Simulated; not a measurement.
**Be2Si: single points about a listed cell**

How do energy, forces, pressure and gap of Be2Si change under moves of single atoms, random distortions, distortions that keep the symmetry, other functionals? Each case is one self-consistent run.

Program: an electronic-structure code. Level of theory: DFT PBE, scalar-relativistic, plane waves, PAW. These are calculated values, not measurements.

### 1 The structure to begin with

It takes space group Fm-3m (No. 225, cubic). The conventional cell has a = 5.280 Å, b = 5.280 Å, c = 5.280 Å, α = 90.00°, β = 90.00°, γ = 90.00°. Around Be (site symmetry -43m) lie 4 Si at 2.29 Å. Si (site symmetry m-3m) is surrounded by 8 Be at 2.29 Å.

As a file:

```cif
data_structure
_symmetry_space_group_name_H-M 'Fm-3m'
_symmetry_Int_Tables_number 225
_cell_length_a 5.2800
_cell_length_b 5.2800
_cell_length_c 5.2800
_cell_angle_alpha 90.000
_cell_angle_beta 90.000
_cell_angle_gamma 90.000
_cell_volume 147.20
loop_
_atom_site_label
_atom_site_type_symbol
_atom_site_symmetry_multiplicity
_atom_site_Wyckoff_symbol
_atom_site_fract_x
_atom_site_fract_y
_atom_site_fract_z
_atom_site_occupancy
Be1 Be 8 c 0.25000 0.25000 0.75000 1
Si1 Si 4 a 0.00000 0.00000 0.00000 1
```

The structure comes from the Materials Project (structure only).

### 2 A change within the space group

Against the listed cell: strain xx, yy, zz, yz, xz, xy = +0.2, +0.2, +0.2, +0.0, +0.0, +0.0 %.

input.yaml reads:

```yaml
crystal:
  lattice:
    - [0.0, 2.6451744, 2.6451744]
    - [2.6451744, 0.0, 2.6451744]
    - [2.6451744, 2.6451744, 0.0]
  atoms:
    - { symbol: Be, position: [0.75, 0.75, 0.75] }
    - { symbol: Be, position: [0.25, 0.25, 0.25] }
    - { symbol: Si, position: [0.0, 0.0, 0.0] }
basis:
  ecutwfc: 420
kpoints:
  mp_grid: { grid: [14, 14, 14] }
hamiltonian:
  xc: pbe
scf:
  occupations: { method: gaussian, width: 0.1 }
output:
  forces: true
  stress: true
  eigenvalues: true
```

The program printed, cut to the lines that bear on the results:

```text
Warning: RAYON_NUM_THREADS=1 ignored (pool sized by the plan → 1); use --threads N
[...]
Pseudopotentials: kind: paw
Pseudopotential: Be, paw, valence charge 2, recommended cutoff 420 eV (normal), Be.paw
Pseudopotential: Si, paw, valence charge 4, recommended cutoff 420 eV (normal), Si.paw
Functional definition: PBE
[...]
Crystal: 3 atoms, lattice volume = 37.016 Å³
Basis set: ecut = 420 eV, 725 PW (Γ), exchange–correlation on 54×54×54 points (8 copies of the dense FFT grid, shifted against one another)
Bands: 8, of which v1, the nominal top of the filled ones, is band 4 counted from 1 (3 counted from 0)
Symmetry: 48 space group operations
Space group: Fm-3m (ITA 225), of the structure as read, at distance tolerance 3.3e-5 Å
k-points: 104 of 2744
[...]
SCF iter   1: F=—  HF=-820.620742 eV  |F-HF|=—  |Δ(HF+E_count)|=         —  Δρ=1.11e-3  dr2=7.01e-4  ethr=1.77e-3  ⟨swp⟩=5.4  Hψ=6860  notcnv=0
[...]
SCF iter   6: F=-820.621472 eV  HF=-820.621472 eV  |F-HF|=1.72e-10  |Δ(HF+E_count)|=   5.14e-8  Δρ=7.05e-7  dr2=1.56e-10  ethr=1.25e-9  ⟨swp⟩=5.5  Hψ=3615  notcnv=0
[...]
SCF converged after 6 iterations
Free energy (F): -820.621472 eV
[...]
E sigma→0 (E₀):  -820.620202 eV
Entropy (-TS):   -0.002541 eV (-0.847 meV/atom)
Fermi energy:    7.340173 eV
[...]
--- Forces (eV/Å), atoms counted from 1 ---
  atom   1  Be    -0.00000000    -0.00000000    -0.00000000
  atom   2  Be    -0.00000000    -0.00000000    -0.00000000
  atom   3  Si    -0.00000000     0.00000000     0.00000000
[...]
--- Stress (GPa, compression-positive) ---
       -0.364690       0.000000       0.000000
        0.000000      -0.364690      -0.000000
       -0.000000       0.000000      -0.364690
  P = ⅓ Tr σ = -0.3647 GPa (-3.647 kbar)
--- Band table (eV; the first three rows and the last of 104) ---
  k-point 0: bands = ["-4.6877", "7.7338", "7.7338", "7.7338", "8.1245", "8.1245", "8.1245", "13.3415"]
[...]
```

Run time: 1.2 s. Hardware: 1 thread of an x86-64 CPU, shared host; peak memory 0.38 GiB.

### 3 Another functional, on a distorted cell: r2SCAN

What differs from the listed cell: strain xx, yy, zz, yz, xz, xy = -2.0, -2.0, -2.0, +0.0, +0.0, +0.0 %.

Edit input.yaml of step 2 so:

```diff
@@ -2,5 +2,5 @@
   lattice:
-    - [0.0, 2.6451744, 2.6451744]
-    - [2.6451744, 0.0, 2.6451744]
-    - [2.6451744, 2.6451744, 0.0]
+    - [0.0, 2.5860384, 2.5860384]
+    - [2.5860384, 0.0, 2.5860384]
+    - [2.5860384, 2.5860384, 0.0]
   atoms:
@@ -10,3 +10,3 @@
 basis:
-  ecutwfc: 420
+  ecutwfc: 500
 kpoints:
@@ -14,3 +14,3 @@
 hamiltonian:
-  xc: pbe
+  xc: r2scan
 scf:
```

The program printed, cut to the lines that bear on the results:

```text
Warning: RAYON_NUM_THREADS=1 ignored (pool sized by the plan → 1); use --threads N
[...]
[... 1 set-up line as earlier in the session ...]
Pseudopotential: Be, paw, valence charge 2, recommended cutoff 500 eV (meta_gga), Be.paw
Pseudopotential: Si, paw, valence charge 4, recommended cutoff 500 eV (meta_gga), Si.paw
Functional definition: r2SCAN
[...]
Crystal: 3 atoms, lattice volume = 34.589 Å³
Basis set: ecut = 500 eV, 893 PW (Γ), exchange–correlation on 108×108×108 points (64 copies of the dense FFT grid, shifted against one another)
Bands: 8, of which v1, the nominal top of the filled ones, is band 4 counted from 1 (3 counted from 0)
[... 2 set-up lines as earlier in the session ...]
k-points: 104 of 2744
[...]
SCF iter   1: F=—  HF=-824.876029 eV  |F-HF|=—  |Δ(HF+E_count)|=         —  Δρ=3.83e-3  dr2=4.36e-3  dr2_τ=5.29e-2  ethr=1.77e-3  ⟨swp⟩=5.6  Hψ=7002  notcnv=0
[...]
SCF iter   7: F=-824.937650 eV  HF=-824.937650 eV  |F-HF|=1.13e-7  |Δ(HF+E_count)|=   1.95e-6  Δρ=1.92e-5  dr2=8.79e-8  dr2_τ=1.35e-9  ethr=1.25e-9  ⟨swp⟩=3.2  Hψ=3337  notcnv=0
[...]
SCF converged after 7 iterations
Free energy (F): -824.937650 eV
[...]
E sigma→0 (E₀):  -824.936439 eV
Entropy (-TS):   -0.002423 eV (-0.808 meV/atom)
Fermi energy:    8.123234 eV
[...]
--- Forces (eV/Å), atoms counted from 1 ---
  atom   1  Be     0.00000000     0.00000000    -0.00000000
  atom   2  Be    -0.00000000     0.00000000    -0.00000000
  atom   3  Si    -0.00000000    -0.00000000    -0.00000000
[...]
--- Stress (GPa, compression-positive) ---
        7.201180       0.000000       0.000000
        0.000000       7.201180       0.000000
       -0.000000       0.000000       7.201180
  P = ⅓ Tr σ = 7.2012 GPa (72.012 kbar)
--- Band table (eV; the first three rows and the last of 104) ---
  k-point 0: bands = ["-5.1434", "8.4733", "8.4733", "8.4733", "8.9915", "8.9915", "8.9915", "15.5708"]
[...]
```

Wall time 2.4 s (1 thread of an x86-64 CPU, shared host); peak memory 0.46 GiB.

### 4 A distortion that keeps the symmetry

The change: strain xx, yy, zz, yz, xz, xy = +3.2, +3.2, +3.2, +0.0, +0.0, +0.0 %.

input.yaml reads:

```yaml
crystal:
  lattice:
    - [0.0, 2.724876, 2.724876]
    - [2.724876, 0.0, 2.724876]
    - [2.724876, 2.724876, 0.0]
  atoms:
    - { symbol: Be, position: [0.75, 0.75, 0.75] }
    - { symbol: Be, position: [0.25, 0.25, 0.25] }
    - { symbol: Si, position: [0.0, 0.0, 0.0] }
basis:
  ecutwfc: 420
kpoints:
  mp_grid: { grid: [14, 14, 14] }
hamiltonian:
  xc: pbe
scf:
  occupations: { method: gaussian, width: 0.1 }
output:
  forces: true
  stress: true
  eigenvalues: true
  populations: true
```

The program printed, cut to the lines that bear on the results:

```text
Warning: RAYON_NUM_THREADS=1 ignored (pool sized by the plan → 1); use --threads N
[...]
[... 4 set-up lines as earlier in the session ...]
[...]
Crystal: 3 atoms, lattice volume = 40.464 Å³
Basis set: ecut = 420 eV, 749 PW (Γ), exchange–correlation on 54×54×54 points (8 copies of the dense FFT grid, shifted against one another)
Bands: 8, of which v1, the nominal top of the filled ones, is band 4 counted from 1 (3 counted from 0)
[... 1 set-up line as earlier in the session ...]
Space group: Fm-3m (ITA 225), of the structure as read, at distance tolerance 3.4e-5 Å
k-points: 104 of 2744
[...]
SCF iter   1: F=—  HF=-820.528043 eV  |F-HF|=—  |Δ(HF+E_count)|=         —  Δρ=1.77e-3  dr2=2.27e-3  ethr=1.77e-3  ⟨swp⟩=5.7  Hψ=6869  notcnv=0
[...]
SCF converged after 6 iterations
Free energy (F): -820.528262 eV
[...]
E sigma→0 (E₀):  -820.527186 eV
Entropy (-TS):   -0.002153 eV (-0.718 meV/atom)
Fermi energy:    6.451877 eV
[...]
--- Forces (eV/Å), atoms counted from 1 ---
  atom   1  Be    -0.00000000    -0.00000000     0.00000000
  atom   2  Be    -0.00000000    -0.00000000    -0.00000000
  atom   3  Si    -0.00000000     0.00000000    -0.00000000
[...]
--- Stress (GPa, compression-positive) ---
       -7.774933       0.000000      -0.000000
        0.000000      -7.774933       0.000000
        0.000000       0.000000      -7.774933
  P = ⅓ Tr σ = -7.7749 GPa (-77.749 kbar)
--- Band table (eV; the first three rows and the last of 104) ---
  k-point 0: bands = ["-4.9753", "6.9914", "6.9914", "6.9914", "7.1581", "7.1581", "7.1581", "11.6159"]
[...]
--- Löwdin populations: 3 sites ---
  site symbol       q [e]
     0     Be      0.6285
     1     Be      0.6285
     2     Si      6.0506
  spilling = 0.086549 (of n_electrons = 8.000000)
```

Wall time 1.6 s (1 thread of an x86-64 CPU, shared host); peak memory 0.38 GiB.

By site:

| atom | Löwdin electrons |
| --- | --- |
| Be1 | 0.63 |
| Be2 | 0.63 |
| Si3 | 6.05 |

The Löwdin counts miss 0.69 of the 8 electrons, which the atomic orbitals do not span, so they are no charges.

### 5 One atom moved

The change: atom 2 (Be) moved by 0.37 Å.

input.yaml reads:

```yaml
crystal:
  lattice:
    - [0.0, 2.64, 2.64]
    - [2.64, 0.0, 2.64]
    - [2.64, 2.64, 0.0]
  atoms:
    - { symbol: Be, position: [0.75, 0.75, 0.75] }
    - { symbol: Be, position: [0.2634659091, 0.2975037879, 0.1304090909] }
    - { symbol: Si, position: [0.0, 0.0, 0.0] }
basis:
  ecutwfc: 420
kpoints:
  mp_grid: { grid: [12, 12, 12] }
hamiltonian:
  xc: pbe
scf:
  occupations: { method: gaussian, width: 0.1 }
output:
  forces: true
  stress: true
  eigenvalues: true
```

The program printed, cut to the lines that bear on the results:

```text
Warning: RAYON_NUM_THREADS=1 ignored (pool sized by the plan → 1); use --threads N
[...]
[... 4 set-up lines as earlier in the session ...]
[...]
Crystal: 3 atoms, lattice volume = 36.799 Å³
Basis set: ecut = 420 eV, 725 PW (Γ), exchange–correlation on 50×50×50 points (8 copies of the dense FFT grid, shifted against one another)
Bands: 8, of which v1, the nominal top of the filled ones, is band 4 counted from 1 (3 counted from 0)
Symmetry: 1 space group operations
Space group: P1 (ITA 1), of the structure as read, at distance tolerance 3.3e-5 Å
k-points: 868 of 1728 (time reversal used)
[...]
SCF iter   1: F=—  HF=-820.438499 eV  |F-HF|=—  |Δ(HF+E_count)|=         —  Δρ=1.40e-3  dr2=8.93e-4  ethr=1.77e-3  ⟨swp⟩=5.4  Hψ=57799  notcnv=0
[...]
SCF iter   6: F=-820.438902 eV  HF=-820.438902 eV  |F-HF|=5.47e-8  |Δ(HF+E_count)|=   1.56e-7  Δρ=1.19e-5  dr2=8.52e-8  ethr=1.25e-9  ⟨swp⟩=5.1  Hψ=30607  notcnv=0
[...]
SCF converged after 6 iterations
Free energy (F): -820.438902 eV
[...]
E sigma→0 (E₀):  -820.437863 eV
Entropy (-TS):   -0.002078 eV (-0.693 meV/atom)
Fermi energy:    7.324240 eV
[...]
--- Forces (eV/Å), atoms counted from 1 ---
  atom   1  Be    -0.09169442    -0.13121283     0.09837176
  atom   2  Be     0.23991223     0.84845517     0.03184747
  atom   3  Si    -0.14817795    -0.71716856    -0.13024640
[...]
--- Stress (GPa, compression-positive) ---
        2.577766       0.331008       3.005235
        0.331008       2.910791       0.783689
        3.005235       0.783688       2.587254
  P = ⅓ Tr σ = 2.6919 GPa (26.919 kbar)
--- Band table (eV; the first three rows and the last of 868) ---
  k-point 0: bands = ["-4.6901", "7.0198", "7.4644", "7.6913", "7.9740", "8.0903", "9.6070", "12.9540"]
[...]
```

Run time: 13 s. Hardware: 1 thread of an x86-64 CPU, shared host; peak memory 0.72 GiB.

### 6 A random distortion, cell strained

The change: strain xx, yy, zz, yz, xz, xy = +0.7, +5.7, +1.8, +0.9, -0.2, -0.6 %; atoms moved by 0.10 Å root mean square, at most 0.13 Å.

input.yaml reads:

```yaml
crystal:
  lattice:
    - [-0.0221232, 2.8149264, 2.7108312]
    - [2.6521704, 0.007128, 2.68158]
    - [2.6411352, 2.77464, 0.0181632]
  atoms:
    - { symbol: Be, position: [0.7446931818, 0.7461174242, 0.7678712121] }
    - { symbol: Be, position: [0.2738712121, 0.2256666667, 0.2618977273] }
    - { symbol: Si, position: [-0.0185662879, 0.028217803, -0.0297708333] }
basis:
  ecutwfc: 420
kpoints:
  mp_grid: { grid: [12, 12, 12] }
hamiltonian:
  xc: pbe
scf:
  occupations: { method: gaussian, width: 0.1 }
output:
  forces: true
  stress: true
  eigenvalues: true
```

The program printed, cut to the lines that bear on the results:

```text
Warning: RAYON_NUM_THREADS=1 ignored (pool sized by the plan → 1); use --threads N
[...]
[... 4 set-up lines as earlier in the session ...]
[...]
Crystal: 3 atoms, lattice volume = 39.863 Å³
Basis set: ecut = 420 eV, 777 PW (Γ), exchange–correlation on 54×54×54 points (8 copies of the dense FFT grid, shifted against one another)
Bands: 8, of which v1, the nominal top of the filled ones, is band 4 counted from 1 (3 counted from 0)
[... 1 set-up line as earlier in the session ...]
Space group: P1 (ITA 1), of the structure as read, at distance tolerance 3.4e-5 Å
k-points: 868 of 1728 (time reversal used)
[...]
SCF iter   1: F=—  HF=-820.416377 eV  |F-HF|=—  |Δ(HF+E_count)|=         —  Δρ=1.24e-3  dr2=9.15e-4  ethr=1.77e-3  ⟨swp⟩=5.7  Hψ=57886  notcnv=0
[...]
SCF iter   6: F=-820.416849 eV  HF=-820.416849 eV  |F-HF|=6.06e-9  |Δ(HF+E_count)|=   7.97e-8  Δρ=4.56e-6  dr2=1.36e-8  ethr=1.25e-9  ⟨swp⟩=5.6  Hψ=30112  notcnv=0
[...]
SCF converged after 6 iterations
Free energy (F): -820.416849 eV
[...]
E sigma→0 (E₀):  -820.415973 eV
Entropy (-TS):   -0.001751 eV (-0.584 meV/atom)
Fermi energy:    6.438654 eV
[...]
--- Forces (eV/Å), atoms counted from 1 ---
  atom   1  Be    -0.02264267    -0.50224939     0.09118386
  atom   2  Be    -0.06807444    -0.65793624     0.11203478
  atom   3  Si     0.09071597     1.16017177    -0.20321336
[...]
--- Stress (GPa, compression-positive) ---
       -3.464021       0.887161      -0.193230
        0.887161      -7.364404      -1.550561
       -0.193230      -1.550560      -4.019678
  P = ⅓ Tr σ = -4.9494 GPa (-49.494 kbar)
--- Band table (eV; the first three rows and the last of 868) ---
  k-point 0: bands = ["-4.9334", "6.2942", "6.4937", "7.0731", "7.3118", "8.0644", "8.2531", "11.7023"]
[...]
```

Run time: 14 s. Hardware: 1 thread of an x86-64 CPU, shared host; peak memory 0.75 GiB.

### 7 All points side by side

```
step                                             case  energy (meV/atom)  pressure (GPa)  largest force (eV/Å)  gap on the mesh (eV)
   2                  a change within the space group               +0.0            -0.4                  0.00                  0.00
   3  another functional, on a distorted cell: r2SCAN                n/a             7.2                  0.00                  0.00
   4             a distortion that keeps the symmetry              +31.0            -7.8                  0.00                  0.00
   5                                   one atom moved             +60.8*             2.7                  0.88                  0.00
   6               a random distortion, cell strained             +68.1*            -4.9                  1.18                  0.00
```

Energies are counted from step 2, with the smearing taken to zero; a star marks another k mesh, which can shift energies by itself, so starred rows don't rank against the others. Other atoms or functionals have another zero of energy (n/a). A gap of 0.00 means none on the mesh at this level.

In words: Among the distorted cells of the listed formula and level the largest force, 1.18 eV/Å, acts on Si3 in step 6. The distorted cells of the listed formula and level show no gap on the mesh.
